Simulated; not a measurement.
# GeH₃ (doublet): one geometry, many settings

What do other methods and options give for GeH₃ (doublet) at this geometry, and how long do they take?

The runs use an electronic-structure code, Gaussian basis; the settings change from run to run.

28 further runs of the same task are left out: 6 for a known fault of the program, 11 that didn't finish, 11 set aside as unsound or not needed. Runs told in other sessions of the task aren't counted.

### 1 The geometry

The geometry is a PBE0/def2-TZVPD stationary point (not a proven minimum) of the parent state, kept for this charge and spin. No spin-orbit coupling is included. The filled d shell of Ge may be among the frozen orbitals whatever the setting's name suggests.

4 atoms, charge 0, spin multiplicity 2.

Atoms are counted from 1 here; the program's logs count them from 0.

Bond lengths: Ge1–H2 1.687 Å, Ge1–H3 1.687 Å, Ge1–H4 1.687 Å. Angles: H2–Ge1–H3 120.0°, H2–Ge1–H4 120.0°, H3–Ge1–H4 120.0°.

Geometry (Å):

```xyz
4
charge 0, multiplicity 2
Ge    0.00000    0.00000    0.00000
H     1.68590    0.04649   -0.00650
H    -0.88318    1.43678    0.01190
H    -0.80273   -1.48327   -0.00540
```

### 2 BCCD(T) on UHF/6-31G

File in.yaml:

```yaml
crystal:
  periodic: [false, false, false]
  atoms:
    - {symbol: Ge, position_ang: [0.000000, 0.000000, 0.000000]}
    - {symbol: H, position_ang: [1.685905, 0.046488, -0.006500]}
    - {symbol: H, position_ang: [-0.883179, 1.436779, 0.011900]}
    - {symbol: H, position_ang: [-0.802727, -1.483267, -0.005400]}
basis:
  gaussian: {orbitals: 6-31G}
magnetization: {spin_polarized: true, initial_magnetization: 1}
correlation: {method: bccd_t, electrons: outside_noble_gas}
accuracy: high
```

Command:

```console
$ dft run in.yaml --threads 1 --pin off --events-out ev --progress --plain --max-ram 2393MiB
```

The log of the run, cut to the lines that bear on the results:

```text
Functional definition: HF
  name "HF"
  cite "Fock, Z. Phys. 61, 126 (1930) doi:10.1007/BF01340294"
  parent pbe
[...]
594 factors; integrals over basis functions are off by at most 3.7e-9 eV
[...]
mean field -56509.31838458 eV, -2076.6791472416 hartree, gradient 1.4e-8 eV, S^2 0.779388; 1 other end points of the search recorded, 0 dependent functions left out
determinant -56509.31838458 eV, -2076.6791472416 hartree, with singles and doubles -56511.46773956 eV, -2076.7581345801 hartree
determinant -56506.30037861 eV, -2076.5682375678 hartree, with singles and doubles -56508.44396176 eV, -2076.6470127957 hartree
14 core orbitals not correlated: weight in the atoms' cores, before any rotation towards them, 0.999 or more for the frozen orbitals, at most 0.001 for the correlated occupied ones
reference -56509.31838458 eV, -2076.6791472416 hartree; 4, 3 occupied and 17, 18 virtual orbitals, 594 factors
second order -1.47473678 eV of doubles, -0.00000000 eV of singles
cycle   1  -2.14798511 eV  change   -7.0e-2 eV  update   1.1e-2
[...]
cycle  19  -2.15247315 eV  change  -2.6e-10 eV  update  3.0e-10
perturbative correction -0.03424372 eV, -0.0012584336 hartree
Total energy: -56511.50510145 eV, -2076.7595076045 hartree
```

Run time: 1.2 s. Hardware: 1 thread of Arm Neoverse V2, shared host.

From the report: ⟨S²⟩ of the determinant 0.779 (pure doublet: 0.75); correlation -2.1867 eV; largest double amplitude 0.08.

### 3 HF (UHF)/cc-pVDZ

in.yaml, as its differences from that of step 2:

```diff
@@ -8,5 +8,6 @@
 basis:
-  gaussian: {orbitals: 6-31G}
+  gaussian: {orbitals: cc-pVDZ}
 magnetization: {spin_polarized: true, initial_magnetization: 1}
-correlation: {method: bccd_t, electrons: outside_noble_gas}
+hamiltonian: {xc: hf}
 accuracy: high
+output: {orbitals: {seedname: orbitals}}
```

The command is unchanged.

The log of the run:

```text
Functional definition: HF
  name "HF"
  cite "Fock, Z. Phys. 61, 126 (1930) doi:10.1007/BF01340294"
  parent pbe
  exchange = exact_x
  correlation = 0
858 factors; integrals over basis functions are off by at most 4.4e-9 eV
mean field evaluation 1: about -56517.5022 eV, gradient 6.0e0 eV
mean field evaluation 2: about -56517.5054 eV, gradient 6.0e0 eV
mean field evaluation 4: about -56517.9790 eV, gradient 7.3e-1 eV
mean field evaluation 8: about -56517.9951 eV, gradient 6.2e-3 eV
mean field -56517.99505423 eV, -2076.9980089698 hartree, gradient 6.3e-9 eV, S^2 0.777482; 0 other end points of the search recorded, 0 dependent functions left out
reference -56517.99505423 eV, -2076.9980089698 hartree; 18, 17 occupied and 24, 25 virtual orbitals, 858 factors
Total energy: -56517.99505423 eV, -2076.9980089698 hartree
```

Wall time 0.9 s (1 thread of Arm Neoverse V2, shared host).

From the report: ⟨S²⟩ of the determinant 0.777 (pure doublet: 0.75).

### 4 CCSDT on ROHF/def2-mTZVP

in.yaml, as its differences from that of step 3:

```diff
@@ -8,6 +8,6 @@
 basis:
-  gaussian: {orbitals: cc-pVDZ}
-magnetization: {spin_polarized: true, initial_magnetization: 1}
-hamiltonian: {xc: hf}
+  gaussian: {orbitals: def2-mTZVP}
+magnetization: {spin_polarized: false, initial_magnetization: 1}
+correlation: {method: ccsdt, electrons: outside_noble_gas, diis_vectors: 2}
 accuracy: high
-output: {orbitals: {seedname: orbitals}}
+scf: {lower_state_search: off}
```

The command is unchanged.

The log of the run, cut to the lines that bear on the results:

```text
Functional definition: HF
  name "HF"
  cite "Fock, Z. Phys. 61, 126 (1930) doi:10.1007/BF01340294"
  parent pbe
[...]
797 factors; integrals over basis functions are off by at most 4.4e-9 eV
[...]
mean field -56518.53322704 eV, -2077.0177864559 hartree, gradient 1.7e-8 eV, S^2 0.750000; 0 other end points of the search recorded, 0 dependent functions left out
14 core orbitals not correlated: weight in the atoms' cores, before any rotation towards them, 1.000 or more for the frozen orbitals, at most 0.000 for the correlated occupied ones
reference -56518.53322704 eV, -2077.0177864559 hartree; 4, 3 occupied and 27, 28 virtual orbitals, 797 factors
second order -2.21531113 eV of doubles, -0.05664887 eV of singles
cycle   1  -2.75802045 eV  change   -4.8e-1 eV  update   6.9e-2
[...]
cycle  28  -3.11699007 eV  change   1.6e-10 eV  update  6.4e-10
Total energy: -56521.65021711 eV, -2077.1323337282 hartree
Checks for a lower state left out: stability, starts, cluster_reference, orbital_swaps, neighbouring_geometries, increment
```

Wall time 4.5 s (1 thread of Arm Neoverse V2, shared host).

From the report: correlation -3.1170 eV; T1 0.022; largest double amplitude 0.07.

### 5 CCSD(T) on UHF/def2-mTZVP

File in.yaml:

```yaml
crystal:
  periodic: [false, false, false]
  atoms:
    - {symbol: Ge, position_ang: [0.000000, 0.000000, 0.000000]}
    - {symbol: H, position_ang: [1.685905, 0.046488, -0.006500]}
    - {symbol: H, position_ang: [-0.883179, 1.436779, 0.011900]}
    - {symbol: H, position_ang: [-0.802727, -1.483267, -0.005400]}
basis:
  gaussian: {orbitals: def2-mTZVP, fitting: {mean_field: def2-universal-jkfit}}
magnetization: {spin_polarized: true, initial_magnetization: 1}
correlation: {method: ccsd_t, electrons: outside_noble_gas}
```

Same command.

The log of the run, cut to the lines that bear on the results:

```text
Functional definition: HF
  name "HF"
  cite "Fock, Z. Phys. 61, 126 (1930) doi:10.1007/BF01340294"
  parent pbe
[...]
320 factors; integrals over basis functions are off by at most 8.9e-1 eV
[...]
mean field -56518.66118308 eV, -2077.0224887536 hartree, gradient 7.0e-7 eV, S^2 0.779297; 1 other end points of the search recorded, 0 dependent functions left out
determinant -56518.66118308 eV, -2077.0224887536 hartree, with singles and doubles -56521.55933055 eV, -2077.1289937088 hartree
determinant -56516.02328083 eV, -2076.9255476339 hartree, with singles and doubles -56518.95428866 eV, -2077.0332601850 hartree
14 core orbitals not correlated: weight in the atoms' cores, before any rotation towards them, 1.000 or more for the frozen orbitals, at most 0.000 for the correlated occupied ones
reference -56518.66118308 eV, -2077.0224887536 hartree; 4, 3 occupied and 27, 28 virtual orbitals, 320 factors
second order -2.14168301 eV of doubles, -0.00000000 eV of singles
cycle   1  -2.88505810 eV  change   -9.5e-2 eV  update   1.3e-2
[...]
cycle   8  -2.89674080 eV  change   -1.1e-6 eV  update   4.1e-6
perturbative correction -0.07148598 eV, -0.0026270615 hartree
Total energy: -56521.62940987 eV, -2077.1315690762 hartree
```

Wall time 0.78 s (1 thread of Arm Neoverse V2, shared host).

From the report: ⟨S²⟩ of the determinant 0.779 (pure doublet: 0.75); correlation -2.9682 eV; T1 0.016; largest double amplitude 0.07.

### 6 CASSCF(1,8)/def2-SVP

File in.yaml:

```yaml
crystal:
  periodic: [false, false, false]
  atoms:
    - {symbol: Ge, position_ang: [0.000000, 0.000000, 0.000000]}
    - {symbol: H, position_ang: [1.685905, 0.046488, -0.006500]}
    - {symbol: H, position_ang: [-0.883179, 1.436779, 0.011900]}
    - {symbol: H, position_ang: [-0.802727, -1.483267, -0.005400]}
basis:
  gaussian: {orbitals: def2-SVP, point_charges: [{charge: 1.00, position_ang: [4.501, 0.767, 0.967]}]}
magnetization: {spin_polarized: false, initial_magnetization: 1}
correlation: {active_space: {window: {electrons: 1, orbitals: 8}, states: [{multiplicity: 2, weights: [1, 0.5]}], root: 1}}
```

The command is unchanged.

The log of the run:

```text
Functional definition: HF
  name "HF"
  cite "Fock, Z. Phys. 61, 126 (1930) doi:10.1007/BF01340294"
  parent pbe
  exchange = exact_x
  correlation = 0
775 factors; integrals over basis functions are off by at most 2.2e-7 eV
mean field evaluation 1: about -56511.2978 eV, gradient 8.4e0 eV
mean field evaluation 2: about -56511.3029 eV, gradient 8.4e0 eV
mean field evaluation 4: about -56511.6925 eV, gradient 1.5e0 eV
mean field evaluation 8: about -56511.6964 eV, gradient 2.7e-4 eV
mean field -56511.69637630 eV, -2076.7665368256 hartree, gradient 1.0e-6 eV, S^2 0.750000; 0 other end points of the search recorded, 0 dependent functions left out
reference -56511.69637630 eV, -2076.7665368256 hartree; 18, 17 occupied and 29, 30 virtual orbitals, 775 factors
state -56511.68794958 eV, -2076.7662271492 hartree
state -56509.05091581 eV, -2076.6693179457 hartree
Total energy: -56509.05091581 eV, -2076.6693179457 hartree
```

Wall time 1.9 s (1 thread of Arm Neoverse V2, shared host).

From the report: 8 determinants; active occupations (of the averaged states) 0.67, 0.33, 0.00, 0.00, 0.00, 0.00, 0.00, 0.00.

### 7 NEVPT2(3,9)/def2-mTZVP

File in.yaml:

```yaml
crystal:
  periodic: [false, false, false]
  atoms:
    - {symbol: Ge, position_ang: [0.000000, 0.000000, 0.000000]}
    - {symbol: H, position_ang: [1.685905, 0.046488, -0.006500]}
    - {symbol: H, position_ang: [-0.883179, 1.436779, 0.011900]}
    - {symbol: H, position_ang: [-0.802727, -1.483267, -0.005400]}
basis:
  gaussian: {orbitals: def2-mTZVP}
magnetization: {spin_polarized: false, initial_magnetization: 1}
correlation: {method: sc_nevpt2, electrons: outside_noble_gas, active_space: {window: {electrons: 3, orbitals: 9}}}
scf: {lower_state_search: light}
```

Same command.

The log of the run:

```text
Functional definition: HF
  name "HF"
  cite "Fock, Z. Phys. 61, 126 (1930) doi:10.1007/BF01340294"
  parent pbe
  exchange = exact_x
  correlation = 0
449 factors; integrals over basis functions are off by at most 3.9e-4 eV
mean field evaluation 1: about -56518.1272 eV, gradient 8.4e0 eV
mean field evaluation 2: about -56518.1270 eV, gradient 8.4e0 eV
mean field evaluation 4: about -56518.5287 eV, gradient 1.8e0 eV
mean field evaluation 8: about -56518.5332 eV, gradient 2.0e-6 eV
mean field -56518.53315771 eV, -2077.0177839081 hartree, gradient 2.0e-6 eV, S^2 0.750000; 0 other end points of the search recorded, 0 dependent functions left out
reference -56518.53315771 eV, -2077.0177839081 hartree; 18, 17 occupied and 27, 28 virtual orbitals, 449 factors
state -56519.43013955 eV, -2077.0507473828 hartree
state -56519.43013955 eV, -2077.0507473828 hartree; corrected -56520.93329937 eV, -2077.1059874874 hartree
Total energy: -56520.93329937 eV, -2077.1059874874 hartree
```

Run time: 6 s. Hardware: 1 thread of Arm Neoverse V2, shared host.

From the report: 164 determinants; active occupations 1.95, 1.00, 0.04, 0.01, 0.00, 0.00, 0.00, 0.00, 0.00.

### 8 All runs side by side

```
                                                                     level         correlated  functions  energy (eV)    time
                                                      BCCD(T) on UHF/6-31G  outside noble gas         35  -56511.5051   1.2 s
                                                          HF (UHF)/cc-pVDZ                            42  -56517.9951   0.9 s
                                                  CCSDT on ROHF/def2-mTZVP  outside noble gas         45  -56521.6502   4.5 s
                                                 CCSD(T) on UHF/def2-mTZVP  outside noble gas         45  -56521.6294  0.78 s
CASSCF(1,8)/def2-SVP (excited root 1 of an average, beside a point charge)                            47  -56509.0509   1.9 s
                                                    NEVPT2(3,9)/def2-mTZVP  outside noble gas         45  -56520.9333     6 s
```

### 9 Results

```
quantity                              value
    runs                                  6
quickest  CCSD(T) on UHF/def2-mTZVP, 0.78 s
 slowest        NEVPT2(3,9)/def2-mTZVP, 6 s
```

**Reading.** Total energies in different bases, with other cores or another treatment of relativity can't be set against each other. «valence» and «outside noble gas» are the program's key words; the logs give how many orbitals each freezes, and for Ga to Kr the 3d shell needn't follow the word's plain sense. NEVPT2(3,9)/def2-mTZVP took 8 times as long as CCSD(T) on UHF/def2-mTZVP; the jobs differ in more than the method.
